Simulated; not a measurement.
# ZrTiS2: what a guessed cell relaxes into, part 2 of 3

Aim: relax a trial structure of ZrTiS2 and see where it ends.

DFT PBE, scalar-relativistic, plane waves, PAW. The steps go on from the part before.

## Step 4: Full relaxation

The end of the coarse run is made exact in the group found at a tolerance of 0.06 Å and reduced to its primitive cell. The moments had died out, so spin is switched off.

The input, input.yaml:

```yaml
crystal:
  lattice:
    - [3.3510280954, 0.0, 0.0]
    - [-1.6755140477, 2.9020754594, 0.0]
    - [0.0, 0.0, 8.0631222913]
  atoms:
    - { symbol: Zr, position: [0.3333333333, 0.6666666667, 0.0] }
    - { symbol: Ti, position: [0.6666666667, 0.3333333333, 0.5] }
    - { symbol: S, position: [0.3333333333, 0.6666666667, 0.6859358492] }
    - { symbol: S, position: [0.3333333333, 0.6666666667, 0.3140641508] }
basis:
  ecutwfc: 420
kpoints:
  mp_grid: { grid: [18, 18, 6] }
hamiltonian:
  xc: pbe
scf:
  occupations: { method: gaussian, width: 0.1 }
output:
  forces: true
  stress: true
  eigenvalues: true
  write_density: true
  write_potential: true
  elf: true
  volumetric_format: npy
relax:
  adjacent_minimum: "off"
  f_tol: 0.01
  max_steps: 80
  cell: { stress_tol: 0.05 }
```

Command:

```sh
$ dft run input.yaml --threads 1 --pin off --max-ram 2560MiB --backend cpu --events-out ev --progress --plain --runs-dir out
```

Output:

```text
Warning: RAYON_NUM_THREADS=1 ignored (pool sized by the plan → 1); use --threads N
Engine: dft, aarch64-unknown-linux-gnu
Pseudopotentials: kind: paw
Pseudopotential: Zr, paw, valence charge 12, recommended cutoff 420 eV (normal), Zr.paw
Pseudopotential: Ti, paw, valence charge 12, recommended cutoff 420 eV (normal), Ti.paw
Pseudopotential: S, paw, valence charge 6, recommended cutoff 420 eV (normal), S.paw
Functional definition: PBE
  parameter kappa = 0.804
  parameter beta = 0.06672455060314922
  exchange = pbe_x(kappa = kappa, mu = beta*pi^2/3)
  correlation = pbe_c(beta = beta)
Crystal: 4 atoms, lattice volume = 78.413 Å³
Basis set: ecut = 420 eV, 1563 PW (Γ), exchange–correlation on 48×48×108 points (8 copies of the dense FFT grid, shifted against one another)
Bands: 22, of which v1, the nominal top of the filled ones, is band 18 counted from 1 (17 counted from 0)
Symmetry: 12 space group operations
Space group: P-6m2 (ITA 187), of the structure as read, at distance tolerance 4.3e-5 Å
k-points: 148 of 1944 (time reversal used)
Non-local potential: Zr, projectors of the file, l = 0: 3, l = 1: 2, l = 2: 2, l = 3: 2
Non-local potential: Ti, projectors of the file, l = 0: 3, l = 1: 2, l = 2: 3, l = 3: 1
Non-local potential: S, projectors of the file, l = 0: 2, l = 1: 2, l = 2: 2
PAW form: soft (Blöchl's): semilocal exchange-correlation on the pseudo side does not see the compensation charge
PAW one-centre angular grid: Zr, 590 points (default); XC on 64 Gauss nodes
PAW one-centre angular grid: Ti, 590 points (default); XC on 64 Gauss nodes
PAW one-centre angular grid: S, 110 points (default); XC on 64 Gauss nodes
Initial density: superposition of atomic densities (neutral atoms: chi_scale 0, normalization atom), corrected by the library's trained network
Initial wavefunctions: pseudopotential atomic-orbital guess
Functional: x = pbe(κ = 0.804, μ = 0.2195149727645171), c = pbe(β = 0.06672455060314922)
SCF iter   1: F=—  HF=-8491.657297 eV  |F-HF|=—  |Δ(HF+E_count)|=         —  Δρ=8.71e-3  dr2=2.32e-1  ethr=1.77e-3  ⟨swp⟩=5.0  Hψ=14704  notcnv=0
preconditioner: auto → Kerker (q_TF=auto, 2.396 Å⁻¹)  [metal: Δε(μ)=0.013 eV  Ē_g=6.266 eV  σ=0.100 eV  W_gap=0.07  n_scr=24 (ndim 8)  ℏωp=18.8 eV  f_vac=0.000  D(μ)=2.42/eV (n_scr^D=24)]
SCF iter   2: F=—  HF=-8491.648369 eV  |F-HF|=—  |Δ(HF+E_count)|=   8.93e-3  Δρ=4.22e-3  dr2=6.18e-2  ethr=6.44e-4  ⟨swp⟩=1.0  Hψ=4441  notcnv=0
SCF iter   3: F=—  HF=-8491.646264 eV  |F-HF|=—  |Δ(HF+E_count)|=   2.11e-3  Δρ=7.81e-4  dr2=5.64e-4  ethr=1.72e-4  ⟨swp⟩=1.1  Hψ=3270  notcnv=0
SCF iter   4: F=—  HF=-8491.646260 eV  |F-HF|=—  |Δ(HF+E_count)|=   3.65e-6  Δρ=2.45e-4  dr2=1.10e-4  ethr=1.57e-6  ⟨swp⟩=1.9  Hψ=4044  notcnv=0
SCF iter   5: F=—  HF=-8491.646251 eV  |F-HF|=—  |Δ(HF+E_count)|=   9.34e-6  Δρ=6.17e-5  dr2=6.35e-6  ethr=3.06e-7  ⟨swp⟩=2.8  Hψ=5148  notcnv=0
SCF iter   6: F=—  HF=-8491.646298 eV  |F-HF|=—  |Δ(HF+E_count)|=   4.75e-5  Δρ=2.15e-5  dr2=8.54e-7  ethr=1.76e-8  ⟨swp⟩=2.1  Hψ=4511  notcnv=0
SCF iter   7: F=-8491.646298 eV  HF=-8491.646298 eV  |F-HF|=1.00e-8  |Δ(HF+E_count)|=   1.01e-8  Δρ=4.17e-6  dr2=2.50e-8  ethr=2.78e-10  ⟨swp⟩=6.2  Hψ=19607  notcnv=0
the search or the solves at the SCF's close seem to have found levels that the self-consistency loop had missed (the run counts 1). By its estimate they hold under 1e-12 electrons; where the run keeps them, the occupations were computed again with them
SCF 1 converged in 7 iterations: F = -8491.646298 eV  dr2 = 2.50e-8
relax step   1: F+E_penalty+E_count = -8491.64629811 eV  Δ(F+E_penalty+E_count) = +0.000e0 eV  max|allowed force component| = 4.194e-2 eV/Å  Δτ_max = 0.0000 Å  P = -0.177 GPa  Ω = 78.413 Å³  (7 SCF iters, dr2 threshold 1.00e-7 eV, accepted)
Crystal: 4 atoms, lattice volume = 78.648 Å³
Initial density: handed on by an earlier stage of this run
Initial wavefunctions: those handed on with the density
iter 1 solved again at ethr=3.07e-6 eV; its pass at ethr=3.10e-3 eV (dr2=1.10e-3 eV) is discarded
SCF iter   1: F=—  HF=-8491.646523 eV  |F-HF|=—  |Δ(HF+E_count)|=         —  Δρ=7.95e-4  dr2=1.15e-3  ethr=3.07e-6  ⟨swp⟩=2.0  Hψ=19217  notcnv=0
preconditioner: auto → Kerker (q_TF=auto, 2.395 Å⁻¹)  [metal: Δε(μ)=0.001 eV  Ē_g=6.247 eV  σ=0.100 eV  W_gap=0.00  n_scr=24 (ndim 8)  ℏωp=18.7 eV  f_vac=0.000  D(μ)=2.79/eV (n_scr^D=24)]
SCF iter   2: F=—  HF=-8491.646422 eV  |F-HF|=—  |Δ(HF+E_count)|=   1.01e-4  Δρ=3.91e-4  dr2=2.76e-4  ethr=3.07e-6  ⟨swp⟩=1.0  Hψ=3256  notcnv=0
SCF iter   3: F=—  HF=-8491.646430 eV  |F-HF|=—  |Δ(HF+E_count)|=   7.45e-6  Δρ=8.08e-5  dr2=7.85e-6  ethr=7.66e-7  ⟨swp⟩=1.0  Hψ=3277  notcnv=0
SCF iter   4: F=—  HF=-8491.646427 eV  |F-HF|=—  |Δ(HF+E_count)|=   2.36e-6  Δρ=2.27e-5  dr2=7.21e-7  ethr=2.18e-8  ⟨swp⟩=2.2  Hψ=4167  notcnv=0
iter 5 did not close the SCF: its close was put off for the readings that it lacked (scf_convergence_deferred on its scf_iter line)
SCF iter   5: F=-8491.646427 eV  HF=-8491.646427 eV  |F-HF|=1.00e-8  |Δ(HF+E_count)|=   8.28e-8  Δρ=7.84e-6  dr2=5.27e-8  ethr=2.00e-9  ⟨swp⟩=2.0  Hψ=4213  notcnv=0
SCF iter   6: F=-8491.646427 eV  HF=-8491.646427 eV  |F-HF|=9.03e-9  |Δ(HF+E_count)|=   2.66e-9  Δρ=2.59e-6  dr2=1.12e-8  ethr=1.46e-10  ⟨swp⟩=5.2  Hψ=19674  notcnv=0
SCF 2 converged in 6 iterations: F = -8491.646427 eV  dr2 = 1.12e-8
relax step   2: F+E_penalty+E_count = -8491.64642738 eV  Δ(F+E_penalty+E_count) = -1.293e-4 eV  max|allowed force component| = 2.805e-2 eV/Å  Δτ_max = 0.0060 Å  P = -0.118 GPa  Ω = 78.648 Å³  energy of the carried Pulay correction = -2.055e-5 eV  (6 SCF iters, dr2 threshold 4.00e-7 eV, accepted)
Crystal: 4 atoms, lattice volume = 78.366 Å³
Basis set: ecut = 420 eV, 1539 PW (Γ), exchange–correlation on 48×48×108 points (8 copies of the dense FFT grid, shifted against one another)
iter 1 solved again at ethr=3.07e-6 eV; its pass at ethr=3.10e-3 eV (dr2=1.10e-3 eV) is discarded
SCF iter   1: F=—  HF=-8491.646891 eV  |F-HF|=—  |Δ(HF+E_count)|=         —  Δρ=5.84e-4  dr2=1.11e-3  ethr=3.07e-6  ⟨swp⟩=2.1  Hψ=19168  notcnv=0
preconditioner: auto → Kerker (q_TF=auto, 2.397 Å⁻¹)  [metal: Δε(μ)=0.005 eV  Ē_g=6.245 eV  σ=0.100 eV  W_gap=0.03  n_scr=24 (ndim 8)  ℏωp=18.8 eV  f_vac=0.000  D(μ)=2.87/eV (n_scr^D=24)]
SCF iter   2: F=—  HF=-8491.646832 eV  |F-HF|=—  |Δ(HF+E_count)|=   5.95e-5  Δρ=2.77e-4  dr2=2.54e-4  ethr=3.07e-6  ⟨swp⟩=1.0  Hψ=3256  notcnv=0
SCF iter   3: F=—  HF=-8491.646809 eV  |F-HF|=—  |Δ(HF+E_count)|=   2.24e-5  Δρ=6.10e-5  dr2=5.03e-6  ethr=7.07e-7  ⟨swp⟩=1.0  Hψ=3258  notcnv=0
SCF iter   4: F=—  HF=-8491.646852 eV  |F-HF|=—  |Δ(HF+E_count)|=   4.26e-5  Δρ=1.62e-5  dr2=3.26e-7  ethr=1.40e-8  ⟨swp⟩=2.0  Hψ=4400  notcnv=0
iter 5 did not close the SCF: its close was put off for the readings that it lacked (scf_convergence_deferred on its scf_iter line)
SCF iter   5: F=-8491.646852 eV  HF=-8491.646852 eV  |F-HF|=4.56e-9  |Δ(HF+E_count)|=   1.63e-9  Δρ=4.84e-6  dr2=1.79e-8  ethr=9.04e-10  ⟨swp⟩=2.0  Hψ=4577  notcnv=0
SCF iter   6: F=-8491.646852 eV  HF=-8491.646852 eV  |F-HF|=4.58e-10  |Δ(HF+E_count)|=   6.22e-9  Δρ=9.33e-7  dr2=1.41e-9  ethr=4.97e-11  ⟨swp⟩=5.1  Hψ=18743  notcnv=0
SCF 3 converged in 6 iterations: F = -8491.646852 eV  dr2 = 1.41e-9
relax step   3: F+E_penalty+E_count = -8491.64685180 eV  Δ(F+E_penalty+E_count) = -4.244e-4 eV  max|allowed force component| = 4.296e-3 eV/Å  Δτ_max = 0.0027 Å  P = +0.077 GPa  Ω = 78.366 Å³  energy of the carried Pulay correction = +4.137e-6 eV  (6 SCF iters, dr2 threshold 1.91e-7 eV, accepted)
Crystal: 4 atoms, lattice volume = 78.429 Å³
iter 1 solved again at ethr=1.26e-7 eV; its pass at ethr=3.10e-3 eV (dr2=4.55e-5 eV) is discarded
SCF iter   1: F=—  HF=-8491.646818 eV  |F-HF|=—  |Δ(HF+E_count)|=         —  Δρ=9.67e-5  dr2=4.66e-5  ethr=1.26e-7  ⟨swp⟩=1.0  Hψ=16265  notcnv=0
preconditioner: auto → Kerker (q_TF=auto, 2.396 Å⁻¹)  [metal: Δε(μ)=0.002 eV  Ē_g=6.248 eV  σ=0.100 eV  W_gap=0.01  n_scr=24 (ndim 8)  ℏωp=18.8 eV  f_vac=0.000  D(μ)=2.84/eV (n_scr^D=24)]
SCF iter   2: F=—  HF=-8491.646860 eV  |F-HF|=—  |Δ(HF+E_count)|=   4.26e-5  Δρ=4.67e-5  dr2=1.07e-5  ethr=1.26e-7  ⟨swp⟩=1.0  Hψ=3256  notcnv=0
SCF iter   3: F=—  HF=-8491.646861 eV  |F-HF|=—  |Δ(HF+E_count)|=   4.10e-7  Δρ=1.07e-5  dr2=1.46e-7  ethr=2.98e-8  ⟨swp⟩=1.0  Hψ=3260  notcnv=0
iter 4 did not close the SCF: its close was put off for the readings that it lacked (scf_convergence_deferred on its scf_iter line)
SCF iter   4: F=-8491.646861 eV  HF=-8491.646861 eV  |F-HF|=6.71e-10  |Δ(HF+E_count)|=   1.71e-8  Δρ=3.02e-6  dr2=1.02e-8  ethr=4.06e-10  ⟨swp⟩=2.0  Hψ=4563  notcnv=0
iter 5 did not close the SCF: its close was put off for the readings that it lacked (scf_convergence_deferred on its scf_iter line)
SCF iter   5: F=-8491.646861 eV  HF=-8491.646861 eV  |F-HF|=1.82e-11  |Δ(HF+E_count)|=   1.59e-9  Δρ=8.20e-7  dr2=6.46e-10  ethr=2.84e-11  ⟨swp⟩=2.2  Hψ=4748  notcnv=0
SCF iter   6: F=-8491.646861 eV  HF=-8491.646861 eV  |F-HF|=1.27e-11  |Δ(HF+E_count)|=  2.62e-10  Δρ=2.36e-7  dr2=5.39e-11  ethr=1.79e-12  ⟨swp⟩=4.0  Hψ=16412  notcnv=0
SCF 4 converged in 6 iterations: F = -8491.646861 eV  dr2 = 5.39e-11
relax step   4: F+E_penalty+E_count = -8491.64686062 eV  Δ(F+E_penalty+E_count) = -8.819e-6 eV  max|allowed force component| = 1.387e-3 eV/Å  Δτ_max = 0.0000 Å  P = -0.004 GPa  Ω = 78.429 Å³  energy of the carried Pulay correction = -1.369e-6 eV  (6 SCF iters, dr2 threshold 2.26e-8 eV, accepted)
Initial wavefunctions: pseudopotential atomic-orbital guess (no wavefunctions were taken with the density)
iter 1 solved again at ethr=2.25e-7 eV; its pass at ethr=3.10e-3 eV (dr2=8.11e-5 eV) is discarded
SCF iter   1: F=—  HF=-8491.646798 eV  |F-HF|=—  |Δ(HF+E_count)|=         —  Δρ=4.65e-5  dr2=3.92e-8  ethr=2.25e-7  ⟨swp⟩=2.8  Hψ=22384  notcnv=0
eigensolver tolerance schedule: the retry pair's looser diagonalisation over-reported the residual by 2067.90 of it (diagonalisation noise at 0.18 of the residual, at the tolerance the schedule requests for it); recorded, not acted on — ethr = c·dr2/N_el stays at c = 1.0e-1
preconditioner: auto → Kerker (q_TF=auto, 2.396 Å⁻¹)  [metal: Δε(μ)=0.001 eV  Ē_g=6.247 eV  σ=0.100 eV  W_gap=0.01  n_scr=24 (ndim 8)  ℏωp=18.8 eV  f_vac=0.000  D(μ)=2.85/eV (n_scr^D=24)]
SCF iter   2: F=—  HF=-8491.646853 eV  |F-HF|=—  |Δ(HF+E_count)|=   5.51e-5  Δρ=2.35e-5  dr2=9.61e-9  ethr=1.09e-10  ⟨swp⟩=2.2  Hψ=6010  notcnv=0
SCF iter   3: F=—  HF=-8491.646856 eV  |F-HF|=—  |Δ(HF+E_count)|=   3.45e-6  Δρ=2.58e-6  dr2=3.65e-10  ethr=2.67e-11  ⟨swp⟩=2.3  Hψ=4391  notcnv=0
iter 4 did not close the SCF: its close was put off for the readings that it lacked (scf_convergence_deferred on its scf_iter line)
SCF iter   4: F=-8491.646856 eV  HF=-8491.646856 eV  |F-HF|=1.64e-11  |Δ(HF+E_count)|=   4.01e-8  Δρ=3.18e-7  dr2=3.48e-11  ethr=1.01e-12  ⟨swp⟩=2.2  Hψ=4267  notcnv=0
iter 5 did not close the SCF: its close was put off for the readings that it lacked (scf_convergence_deferred on its scf_iter line)
SCF iter   5: F=-8491.646856 eV  HF=-8491.646856 eV  |F-HF|=9.09e-12  |Δ(HF+E_count)|=  2.55e-11  Δρ=1.41e-7  dr2=5.27e-12  ethr=1.00e-12  ⟨swp⟩=1.0  Hψ=3256  notcnv=0
iter 6 did not close the SCF: its close was put off for the readings that it lacked (scf_convergence_deferred on its scf_iter line)
SCF iter   6: F=-8491.646856 eV  HF=-8491.646856 eV  |F-HF|=0.00e0  |Δ(HF+E_count)|=  1.09e-11  Δρ=1.86e-8  dr2=2.42e-13  ethr=1.00e-12  ⟨swp⟩=1.0  Hψ=3256  notcnv=0
iter 7 did not close the SCF: its close was put off for the readings that it lacked (scf_convergence_deferred on its scf_iter line)
SCF iter   7: F=-8491.646856 eV  HF=-8491.646856 eV  |F-HF|=1.82e-12  |Δ(HF+E_count)|=  1.82e-12  Δρ=1.39e-8  dr2=6.88e-14  ethr=1.00e-12  ⟨swp⟩=1.0  Hψ=3256  notcnv=0
SCF iter   8: F=-8491.646856 eV  HF=-8491.646856 eV  |F-HF|=0.00e0  |Δ(HF+E_count)|=  1.82e-12  Δρ=6.24e-9  dr2=1.33e-14  ethr=1.00e-12  ⟨swp⟩=2.1  Hψ=9648  notcnv=0
SCF 5 converged in 8 iterations: F = -8491.646856 eV  dr2 = 1.33e-14
relax step   5: F+E_penalty+E_count = -8491.64685639 eV  Δ(F+E_penalty+E_count) = +4.233e-6 eV  max|allowed force component| = 1.380e-3 eV/Å  Δτ_max = 0.0000 Å  P = -0.004 GPa  Ω = 78.429 Å³  stress off target by 8.65e-3 GPa  SCF on the basis re-selected at this cell (its energy is not comparable with the rows above)  (8 SCF iters)
basis re-selected at this cell: Δ(F+E_penalty+E_count) = +4.233e-6 eV, ΔP = +0.000 GPa vs the last step (what re-selecting the basis moved, of the pressure what is left beyond the Pulay correction that the steps carried, after the strain that the cell walked since its last selection, with what the two solves' SCF thresholds leave and, on support functions, any second-order correction that the steps lacked; it is no measure of the basis error at this ecutwfc). This SCF's stress stands 8.65e-3 GPa from its target on what of the cell is left free (relax.cell.stress_tol is 5.00e-2 GPa) and its largest allowed force component is 1.38e-3 eV/Å (relax.f_tol is 1.00e-2 eV/Å): within both
SCF converged after 8 iterations
Free energy (F): -8491.646856 eV
Harris-Foulkes:  -8491.646856 eV  (|F-HF|=0.00e0)
Internal energy: -8491.632611 eV  (E = F + TS)
E sigma→0 (E₀):  -8491.639734 eV
Entropy (-TS):   -0.014245 eV (-3.561 meV/atom)
Fermi energy:    10.694416 eV
--- Per-component energies (eV) ---
  E_band       = -298.085236
  E_kinetic    = 820.602478
  E_local      = -2088.341478  (includes V_loc(G=0)·N_el)
  E_nonlocal   = 144.323905
  E_hartree    = 787.551383
  E_xc         = -454.416322
  E_vxc        = -489.281291  (∫ρ·V_xc dr)
  E_paw        = -5201.898112  (= ΣΔE_a)
  E_vpaw       = -260.491780  (= ΣTr[D̂ρ^β])
  E_aug_tail   = 0.000160  (compensation charges beyond the density's cutoff)
  E_ewald      = -2499.454626
  E_smearing   = -0.014245  (= −TS)
  E_closure    = -0.000000  (closes the sum)
  Σ components = -8491.646856   (vs F -8491.646856, Δ=0.00e0)
--- Forces (eV/Å), atoms counted from 1 ---
  atom   1  Zr    -0.00000000     0.00000000    -0.00000000
  atom   2  Ti     0.00000000     0.00000000     0.00000000
  atom   3  S     -0.00000000     0.00000000     0.00138046
  atom   4  S      0.00000000    -0.00000000    -0.00138046
  max |Σ_I F_I| component: 5.09e-17 eV/Å
--- Stress (GPa, compression-positive) ---
       -0.000988       0.000000      -0.000000
        0.000000      -0.000988       0.000000
       -0.000000       0.000000      -0.008654
  P = ⅓ Tr σ = -0.0035 GPa (-0.035 kbar)
--- Band table (eV; the first three rows and the last of 148) ---
  k-point 0: bands = ["-46.6125", "-38.6988", "-22.9628", "-22.7888", "-22.7888", "-16.8724", "-16.4259", "-16.4259", "-3.9145", "-2.6293", "3.8929", "7.5229", "8.0255", "8.2005", "8.2005", "8.9017", "8.9017", "10.5777", "11.5707", "11.5707", "12.1900", "12.1900"]
  k-point 1: bands = ["-46.6125", "-38.6988", "-22.9628", "-22.7888", "-22.7888", "-16.8725", "-16.4259", "-16.4259", "-3.8786", "-2.6898", "4.0553", "7.2940", "7.9187", "8.1826", "8.1826", "8.9328", "8.9328", "10.7894", "11.5678", "11.5678", "12.1863", "12.1863"]
  k-point 2: bands = ["-46.6125", "-38.6988", "-22.9628", "-22.7888", "-22.7888", "-16.8726", "-16.4259", "-16.4259", "-3.7952", "-2.8210", "4.4622", "6.6844", "7.8563", "8.1503", "8.1503", "8.9922", "8.9922", "11.1227", "11.5652", "11.5652", "12.1636", "12.1636"]
  k-point 147: bands = ["-46.5955", "-38.6413", "-22.9269", "-22.9092", "-22.8839", "-16.7955", "-16.7464", "-16.7458", "-2.2178", "-1.9182", "5.6451", "5.7111", "5.8692", "6.2536", "6.8403", "6.9492", "10.5546", "10.5850", "10.8380", "11.1757", "11.7647", "12.0638"]
--- Relaxed structure (4 steps of the walk, 4 accepted, 1 SCFs on fresh bases) ---
  F+E_penalty+E_count = -8491.64685639 eV   max|allowed force component| = 1.380e-3 eV/Å   (the final SCF, on the basis selected at the relaxed cell)
  cell:  # Å, volume = 78.4290 Å³
    - [3.3553466966782355, 2.3973052904127106e-19, 6.72899448198329e-20]
    - [-1.6776733483391177, 2.905815477827551, -3.3644972409915925e-20]
    - [1.619106252206694e-19, 1.451243824983978e-33, 8.043980861908073]
  atoms:
    - { symbol: Zr, position: [0.3333333333333333, 0.6666666666666666, 1.3131280239030409e-23] }
    - { symbol: Ti, position: [0.6666666666666666, 0.3333333333333333, 0.49999999999999994] }
    - { symbol: S, position: [0.3333333333333333, 0.6666666666666666, 0.6855295579648523] }
    - { symbol: S, position: [0.3333333333333333, 0.6666666666666666, 0.31447044203514757] }
```

It took 2.4 min on 1 thread of Arm Neoverse V1, shared host; peak memory 0.51 GiB.

The steps of the relaxation:

| step | E - E(step 1) (eV/cell) | largest force component (eV/Å) | pressure (GPa) | volume (Å³) |
| --- | --- | --- | --- | --- |
| 1 | 0.0000 | 0.0419 | -0.18 | 78.41 |
| 2 | -0.0001 | 0.0280 | -0.12 | 78.65 |
| 3 | -0.0006 | 0.0043 | 0.08 | 78.37 |
| 4 | -0.0006 | 0.0014 | 0.00 | 78.43 |
| 5 | -0.0006 | 0.0014 | 0.00 | 78.43 |

Step 1 is the start. Step 5 repeats the geometry before it on a plane-wave basis chosen anew for that cell, so its energy need not be comparable with the rows above.

|  | before | after | change |
| --- | --- | --- | --- |
| a (Å) | 3.351 | 3.355 | +0.1 % |
| b (Å) | 3.351 | 3.355 | +0.1 % |
| c (Å) | 8.063 | 8.044 | -0.2 % |
| volume (Å³/atom) | 19.60 | 19.61 | 0.0 % |
| shortest distance (Å) | 2.448 | 2.445 | -0.1 % |
| space group (0.01 Å) | P-6m2 | P-6m2 | same |

Forces and stress were held to the start's 12 operations: a distortion of lower symmetry was not tested.

Density in a lattice plane of the grid's cell (edges 3.36 and 8.04 Å, at 0.667 of the third edge), which holds Zr and S.

Values in e/Å³, 12 rows by 6 columns:
```
0.16 1.07 2.50 1.08 0.17 0.11
0.11 0.30 0.49 0.30 0.11 0.06
0.23 0.91 1.19 0.91 0.24 0.08
0.37 1.11 0.37 1.09 0.38 0.13
0.27 0.60 0.81 0.60 0.28 0.19
0.23 0.21 0.23 0.21 0.25 0.39
0.27 0.60 0.81 0.60 0.28 0.19
0.37 1.11 0.37 1.09 0.38 0.13
0.23 0.91 1.19 0.91 0.24 0.08
0.11 0.30 0.49 0.30 0.11 0.06
0.16 1.07 2.50 1.08 0.17 0.11
0.37 3.31 3.07 3.25 0.41 0.16
```
Columns run along the first of these edges and rows up along the second, over one cell in 6 and 12 even steps from the bottom left corner. Atoms in the plane (fractional): Zr at (0.33, 0.00), S at (0.33, 0.69), S at (0.33, 0.31).

ELF in the same plane.

Ten even steps from '0' (0.06) to '9' (0.87):
```
1688884132
0147730021
0122221000
3799996200
6998898401
7950179612
8971389612
5898897301
1355552000
0011110011
1355552000
5898897301
8971389612
7950179612
6998898401
3799996200
0122221000
0147730021
1688884132
2770386233
```
Columns run along the first of these edges and rows up along the second, over one cell in 10 and 20 even steps from the bottom left corner. Atoms in the plane (fractional): Zr at (0.33, 0.00), S at (0.33, 0.69), S at (0.33, 0.31).

Both are smooth fields of the valence electrons: close to the nuclei they are not physical.

Outside the cores ELF peaks at 0.89 in the shell around S, 0.8 Å from S; 0.88 on the S–Ti line, 0.8 Å from S; 0.72 between the atoms, 1.9 Å from Zr.

[end of part 2 of 3]
